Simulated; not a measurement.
# Te8MoW3: the cost of one run

Computed with an electronic-structure code (DFT PBE, scalar-relativistic, plane waves, PAW, unless a step's input says otherwise).

## Step 1: Starting point

Symmetry: P3m1, No. 156, trigonal system. The conventional cell has a = 3.555 Å, b = 3.555 Å, c = 40.127 Å, α = 90.00°, β = 90.00°, γ = 120.00°. Te (site symmetry 3m) is surrounded by 3 Mo at 2.74 Å. Around Te (site symmetry 3m) lie 3 W at 2.74 Å. Only part of the 12 independent sites is listed.

As a file:

```
CELL_PARAMETERS angstrom
3.55497 0.00000 0.00000
-1.77748 3.07869 0.00000
0.00000 0.00000 40.12676
ATOMIC_POSITIONS crystal
Te 0.66667 0.33333 0.32700
Te 0.66667 0.33333 0.70278
Te 0.00000 0.00000 0.04867
Te 0.00000 0.00000 0.42440
Te 0.00000 0.00000 0.13921
Te 0.00000 0.00000 0.51493
Te 0.66667 0.33333 0.23661
Te 0.66667 0.33333 0.61226
Mo 0.00000 0.00000 0.28179
W 0.66667 0.33333 0.09392
W 0.66667 0.33333 0.46965
W 0.00000 0.00000 0.65754
```

The structure comes from the Materials Project (structure only).

## Step 2: The base run

input.yaml

```yaml
crystal:
  lattice:
    - [3.5549661164, 0.0, 0.0]
    - [-1.7774830582, 3.0786909664, 0.0]
    - [0.0, 0.0, 40.126757]
  atoms:
    - { symbol: Te, position: [0.66666667, 0.33333333, 0.326999] }
    - { symbol: Te, position: [0.66666667, 0.33333333, 0.702784] }
    - { symbol: Te, position: [0.0, 0.0, 0.048666] }
    - { symbol: Te, position: [0.0, 0.0, 0.424399] }
    - { symbol: Te, position: [0.0, 0.0, 0.139206] }
    - { symbol: Te, position: [0.0, 0.0, 0.514929] }
    - { symbol: Te, position: [0.66666667, 0.33333333, 0.236607] }
    - { symbol: Te, position: [0.66666667, 0.33333333, 0.612258] }
    - { symbol: Mo, position: [0.0, 0.0, 0.28179] }
    - { symbol: W, position: [0.66666667, 0.33333333, 0.093921] }
    - { symbol: W, position: [0.66666667, 0.33333333, 0.46965] }
    - { symbol: W, position: [0.0, 0.0, 0.657537] }
basis:
  ecutwfc: 420
  fft_grid_basis: typed
kpoints:
  mp_grid: { grid: [9, 9, 1] }
hamiltonian:
  xc: pbe
  pseudopotentials: { kind: paw }
scf:
  occupations: { method: gaussian, width: 0.05 }
output:
  forces: true
  stress: true
  eigenvalues: true
  bader: true
  write_density: true
  volumetric_format: npy
  elf: true
```

Command:

```
$ dft run input.yaml --threads 4 --pin off --max-ram 8192MiB --backend cpu --events-out ev --progress --plain --runs-dir out
```

Q: Estimate wall time and peak memory on 4 threads of Arm Neoverse N1, shared host.

About 77 s, with a peak of 1.5 GiB.
